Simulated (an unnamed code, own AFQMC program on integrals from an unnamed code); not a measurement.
**The tungsten atom (septet): quantum Monte Carlo beside coupled cluster, def2-TZVP**

Aim: compute the tungsten atom (septet) with auxiliary-field quantum Monte Carlo on the same integrals as coupled cluster, and set the energies side by side.

Computed with the unnamed code, Gaussian basis, and an in-house AFQMC program on its integrals; all values are calculated. Level: def2-TZVP, frozen cores.

Plan: Full CI; PBE (unrestricted); r2SCAN (unrestricted); PBE0 (unrestricted); CCSD(T) on UHF; B3LYP (unrestricted); wB97M-V (unrestricted); B2PLYP (unrestricted); Full CI; CCSDT(Q) on UHF; CCSDTQ on UHF; Phaseless AFQMC, CISD trial on UHF; Phaseless AFQMC, single-determinant trial on UHF.

1 further run of the same task is left out (it didn't finish).

## (1) The atom

A free atom, in its lowest state of this spin that the program finds. No spin-orbit coupling is included. Elements past krypton take def2 core potentials.

1 atom, charge 0, spin multiplicity 7.

## (2) Full CI

in.yaml reads:

```yaml
crystal:
  periodic: [false, false, false]
  atoms:
    - {symbol: W, position_ang: [0.000000, 0.000000, 0.000000]}
basis:
  gaussian: {orbitals: def2-TZVP}
magnetization: {spin_polarized: false, initial_magnetization: 6}
correlation: {method: fci, electrons: outside_noble_gas}
```

Command:

```console
$ dft run in.yaml --threads 1 --pin off --events-out ev --progress --plain --max-ram 15360MiB --backend cuda --devices 0, --max-vram 18GiB
```

The program printed:

```text
Functional definition: HF
  name "HF"
  cite "Fock, Z. Phys. 61, 126 (1930) doi:10.1007/BF01340294"
  parent pbe
  exchange = exact_x
  correlation = 0
352 factors; integrals over basis functions are off by at most 5.2e-8 eV
mean field evaluation 1: about -1805.3603 eV, gradient 7.7e0 eV
mean field evaluation 2: about -1805.3603 eV, gradient 7.7e0 eV
mean field evaluation 4: about -1805.5944 eV, gradient 2.3e0 eV
mean field evaluation 8: about -1805.6185 eV, gradient 6.5e-5 eV
mean field -1805.61852194 eV, -66.3552567891 hartree, gradient 2.3e-6 eV, S^2 12.000000; 0 other end points of the search recorded, 0 dependent functions left out
mean field evaluation 16: about -1805.7559 eV, gradient 4.6e-1 eV
4 core orbitals not correlated: weight in the atoms' cores, before any rotation towards them, 1.000 or more for the frozen orbitals, at most 0.000 for the correlated occupied ones
reference -1805.61852194 eV, -66.3552567891 hartree; 6, 0 occupied and 30, 36 virtual orbitals, 352 factors
state -1807.52875758 eV, -66.4254566540 hartree
Total energy: -1807.52875758 eV, -66.4254566540 hartree
```

It took 62 s on 1 × NVIDIA H100 80GB HBM3 with 1 thread of AMD EPYC 7R13 (Zen 3), shared host; peak host memory 1.5 GiB.

From the report: 243,216 determinants, symmetry Ag.

## (3) PBE (unrestricted)

in.yaml reads:

```yaml
crystal:
  periodic: [false, false, false]
  atoms:
    - {symbol: W, position_ang: [0.000000, 0.000000, 0.000000]}
basis:
  gaussian: {orbitals: def2-TZVP}
magnetization: {spin_polarized: true, initial_magnetization: 6}
hamiltonian: {xc: {name: PBE}}
output: {orbitals: {seedname: orbitals}}
```

Command:

```console
$ dft run in.yaml --threads 1 --pin off --events-out ev --progress --plain --max-ram 5120MiB --backend cpu
```

The program printed:

```text
Functional definition: PBE
  name "PBE"
  cite "Perdew, Burke & Ernzerhof, Phys. Rev. Lett. 77, 3865 (1996) doi:10.1103/PhysRevLett.77.3865"
  parent pbe
  parameter kappa = 0.804
  parameter beta = 0.06672455060314922
  exchange = pbe_x(kappa = kappa, mu = beta*pi^2/3)
  correlation = pbe_c(beta = beta)
337 factors; their error is unknown
mean field evaluation 1: about -1820.9213 eV, gradient 1.7e1 eV
mean field evaluation 2: about -1819.7504 eV, gradient 2.2e1 eV
mean field evaluation 4: about -1822.4044 eV, gradient 9.9e-2 eV
mean field evaluation 8: about -1822.4015 eV, gradient 1.2e-5 eV
mean field -1822.40151326 eV, -66.9720203440 hartree, gradient 1.2e-5 eV, S^2 12.000734; 0 other end points of the search recorded, 0 dependent functions left out
reference -1822.40154605 eV, -66.9720215493 hartree; 10, 4 occupied and 30, 36 virtual orbitals, 337 factors
Total energy: -1822.40154605 eV, -66.9720215493 hartree
```

It took 0.55 s on 1 thread of AMD EPYC 7R13 (Zen 3), shared host; peak memory 1.5 GiB.

From the report: ⟨S²⟩ of the determinant 12.001 (pure septet: 12.00).

## (4) r2SCAN (unrestricted)

in.yaml: that of step 3 with these lines changed.

```diff
@@ -7,3 +7,2 @@
 magnetization: {spin_polarized: true, initial_magnetization: 6}
-hamiltonian: {xc: {name: PBE}}
-output: {orbitals: {seedname: orbitals}}
+hamiltonian: {xc: {name: r2SCAN}}
```

Launched as before.

The program printed:

```text
Functional definition: r2SCAN
  name "r2SCAN"
  cite "Furness, Kaplan, Ning, Perdew & Sun, J. Phys. Chem. Lett. 11, 8208 (2020) doi:10.1021/acs.jpclett.0c02405"
  cite "Furness, Kaplan, Ning, Perdew & Sun, J. Phys. Chem. Lett. 11, 9248 (2020) doi:10.1021/acs.jpclett.0c03077"
  parent r2scan
  parameter k0 = 0.174
  parameter k1 = 0.065
  parameter a1 = 4.9479
  exchange = r2scan_x(k0 = k0, k1 = k1, a1 = a1)
  correlation = r2scan_c
337 factors; their error is unknown
mean field evaluation 1: about -1821.5642 eV, gradient 1.6e1 eV
mean field evaluation 2: about -1821.2967 eV, gradient 1.7e1 eV
mean field evaluation 4: about -1822.8311 eV, gradient 9.2e-2 eV
mean field evaluation 8: about -1822.8296 eV, gradient 2.8e-4 eV
mean field -1822.82963473 eV, -66.9877535180 hartree, gradient 1.2e-5 eV, S^2 12.002023; 0 other end points of the search recorded, 0 dependent functions left out
reference -1822.82964858 eV, -66.9877540271 hartree; 10, 4 occupied and 30, 36 virtual orbitals, 337 factors
Total energy: -1822.82964858 eV, -66.9877540271 hartree
```

Wall time 1.1 s (1 thread of AMD EPYC 7R13 (Zen 3), shared host); peak memory 1.5 GiB.

From the report: ⟨S²⟩ of the determinant 12.002 (pure septet: 12.00).

## (5) PBE0 (unrestricted)

in.yaml: that of step 4 with these lines changed.

```diff
@@ -7,2 +7,3 @@
 magnetization: {spin_polarized: true, initial_magnetization: 6}
-hamiltonian: {xc: {name: r2SCAN}}
+hamiltonian: {xc: {name: PBE0}}
+output: {orbitals: {seedname: orbitals}}
```

Same command.

The program printed:

```text
Functional definition: PBE0
  name "PBE0"
  cite "Adamo & Barone, J. Chem. Phys. 110, 6158 (1999) doi:10.1063/1.478522"
  cite "Perdew, Burke & Ernzerhof, Phys. Rev. Lett. 77, 3865 (1996) doi:10.1103/PhysRevLett.77.3865"
  parent pbe
  parameter a = 0.25
  parameter kappa = 0.804
  parameter beta = 0.06672455060314922
  exchange = (1 - a)*pbe_x(kappa = kappa, mu = beta*pi^2/3) + a*exact_x
  correlation = pbe_c(beta = beta)
400 factors; their error is unknown
mean field evaluation 1: about -1820.3846 eV, gradient 1.4e1 eV
mean field evaluation 2: about -1820.5568 eV, gradient 1.3e1 eV
mean field evaluation 4: about -1821.4021 eV, gradient 2.2e-2 eV
mean field evaluation 8: about -1821.4106 eV, gradient 6.1e-5 eV
mean field -1821.41064143 eV, -66.9356064760 hartree, gradient 6.1e-5 eV, S^2 12.001413; 0 other end points of the search recorded, 0 dependent functions left out
reference -1821.41066602 eV, -66.9356073797 hartree; 10, 4 occupied and 30, 36 virtual orbitals, 400 factors
Total energy: -1821.41066602 eV, -66.9356073797 hartree
```

It took 0.51 s on 1 thread of AMD EPYC 7R13 (Zen 3), shared host; peak memory 1.5 GiB.

From the report: ⟨S²⟩ of the determinant 12.001 (pure septet: 12.00).

## (6) CCSD(T) on UHF

in.yaml: that of step 5 with these lines changed.

```diff
@@ -7,3 +7,2 @@
 magnetization: {spin_polarized: true, initial_magnetization: 6}
-hamiltonian: {xc: {name: PBE0}}
-output: {orbitals: {seedname: orbitals}}
+correlation: {method: ccsd_t, electrons: outside_noble_gas, hamiltonian_folder: ham}
```

Command:

```console
$ dft run in.yaml --threads 1 --pin off --events-out ev --progress --plain --max-ram 15360MiB --backend cuda --devices 0, --max-vram 18GiB
```

The program printed (excerpt; [...] marks lines left out):

```text
Functional definition: HF
  name "HF"
  cite "Fock, Z. Phys. 61, 126 (1930) doi:10.1007/BF01340294"
  parent pbe
[...]
237 factors; integrals over basis functions are off by at most 1.1e-4 eV
[...]
mean field -1805.76035274 eV, -66.3604689747 hartree, gradient 3.8e-6 eV, S^2 12.005685; 1 other end points of the search recorded, 0 dependent functions left out
determinant -1805.76035274 eV, -66.3604689747 hartree, with singles and doubles -1807.63187489 eV, -66.4292461454 hartree
determinant -1803.40733667 eV, -66.2739972293 hartree, with singles and doubles -1804.78265944 eV, -66.3245394087 hartree
4 core orbitals not correlated: weight in the atoms' cores, before any rotation towards them, 0.999 or more for the frozen orbitals, at most 0.000 for the correlated occupied ones
reference -1805.76035274 eV, -66.3604689747 hartree; 6, 0 occupied and 30, 36 virtual orbitals, 237 factors
second order -1.62258146 eV of doubles, -0.00000000 eV of singles
cycle   1  -1.86781088 eV  change   -2.5e-2 eV  update   5.7e-3
[...]
cycle   6  -1.86834207 eV  change   -5.6e-9 eV  update   2.8e-6
perturbative correction -0.02359557 eV, -0.0008671213 hartree
Total energy: -1807.65229038 eV, -66.4299964006 hartree
```

Wall time 2.7 s (1 × NVIDIA H100 80GB HBM3 with 1 thread of AMD EPYC 7R13 (Zen 3), shared host); peak host memory 1.5 GiB.

From the report: ⟨S²⟩ of the determinant 12.006 (pure septet: 12.00); correlation -1.8919 eV; T1 0.006; largest double amplitude 0.03.

This run also writes the integrals to the folder ham.

## (7) B3LYP (unrestricted)

in.yaml: that of step 6 with these lines changed.

```diff
@@ -7,2 +7,2 @@
 magnetization: {spin_polarized: true, initial_magnetization: 6}
-correlation: {method: ccsd_t, electrons: outside_noble_gas, hamiltonian_folder: ham}
+hamiltonian: {xc: {name: B3LYP}}
```

Command:

```console
$ dft run in.yaml --threads 1 --pin off --events-out ev --progress --plain --max-ram 5120MiB --backend cpu
```

The program printed:

```text
Functional definition: B3LYP
  name "B3LYP"
  cite "Stephens, Devlin, Chabalowski & Frisch, J. Phys. Chem. 98, 11623 (1994) doi:10.1021/j100096a001"
  cite "Becke, Phys. Rev. A 38, 3098 (1988) doi:10.1103/PhysRevA.38.3098"
  cite "Lee, Yang & Parr, Phys. Rev. B 37, 785 (1988) doi:10.1103/PhysRevB.37.785"
  cite "Vosko, Wilk & Nusair, Can. J. Phys. 58, 1200 (1980) doi:10.1139/p80-159"
  parameter a0 = 0.2
  parameter ax = 0.72
  parameter ac = 0.81
  exchange = (1 - a0 - ax)*slater_x + ax*b88_x + a0*exact_x
  correlation = (1 - ac)*vwn_rpa_c + ac*lyp_c
393 factors; their error is unknown
mean field evaluation 1: about -1820.6688 eV, gradient 1.5e1 eV
mean field evaluation 2: about -1820.6234 eV, gradient 1.6e1 eV
mean field evaluation 4: about -1821.8411 eV, gradient 4.9e-2 eV
mean field evaluation 8: about -1821.8473 eV, gradient 2.2e-4 eV
mean field -1821.84734741 eV, -66.9516551247 hartree, gradient 6.6e-6 eV, S^2 12.000543; 0 other end points of the search recorded, 0 dependent functions left out
reference -1821.84751612 eV, -66.9516613249 hartree; 10, 4 occupied and 30, 36 virtual orbitals, 393 factors
Total energy: -1821.84751612 eV, -66.9516613249 hartree
```

It took 0.7 s on 1 thread of AMD EPYC 7R13 (Zen 3), shared host; peak memory 1.5 GiB.

From the report: ⟨S²⟩ of the determinant 12.001 (pure septet: 12.00).

## (8) wB97M-V (unrestricted)

in.yaml: that of step 7 with these lines changed.

```diff
@@ -7,2 +7,3 @@
 magnetization: {spin_polarized: true, initial_magnetization: 6}
-hamiltonian: {xc: {name: B3LYP}}
+hamiltonian: {xc: {name: wB97M-V}}
+output: {orbitals: {seedname: orbitals}}
```

Same command.

The program printed (excerpt; [...] marks lines left out):

```text
Functional definition: wB97M-V
  name "wB97M-V"
  cite "Mardirossian & Head-Gordon, J. Chem. Phys. 144, 214110 (2016) doi:10.1063/1.4952647"
  cite "Becke, J. Chem. Phys. 107, 8554 (1997) doi:10.1063/1.475007"
  cite "Vydrov & Van Voorhis, J. Chem. Phys. 133, 244103 (2010) doi:10.1063/1.3521275"
  # Of w^i u^j: cxij and so on, Table III.
[...]
  gx(w, u) = 1 - cx + cx01*u + cx10*w
  gss(w, u) = css00 + css04*u^4 + css10*w + css20*w^2 + css43*w^4*u^3
  gos(w, u) = cos00 + cos10*w + (cos20 + cos21*u)*w^2 + (cos60 + cos61*u)*w^6
[...]
      + integral(e_c_pw_mod_opposite_spin*gos(b97_w_opposite, b97_u_opposite)) + vv10(b, c)
353 factors; their error is unknown
64 factors; integrals over basis functions are off by at most 4.8e-5 eV
[...]
mean field -1818.90107669 eV, -66.8433816728 hartree, gradient 8.9e-5 eV, S^2 12.002366; 0 other end points of the search recorded, 0 dependent functions left out
reference -1818.90110653 eV, -66.8433827696 hartree; 10, 4 occupied and 30, 36 virtual orbitals, 353 factors
Total energy: -1818.90110653 eV, -66.8433827696 hartree
```

It took 2 s on 1 thread of AMD EPYC 7R13 (Zen 3), shared host; peak memory 1.5 GiB.

From the report: ⟨S²⟩ of the determinant 12.002 (pure septet: 12.00).

[end of part 1 of 2]
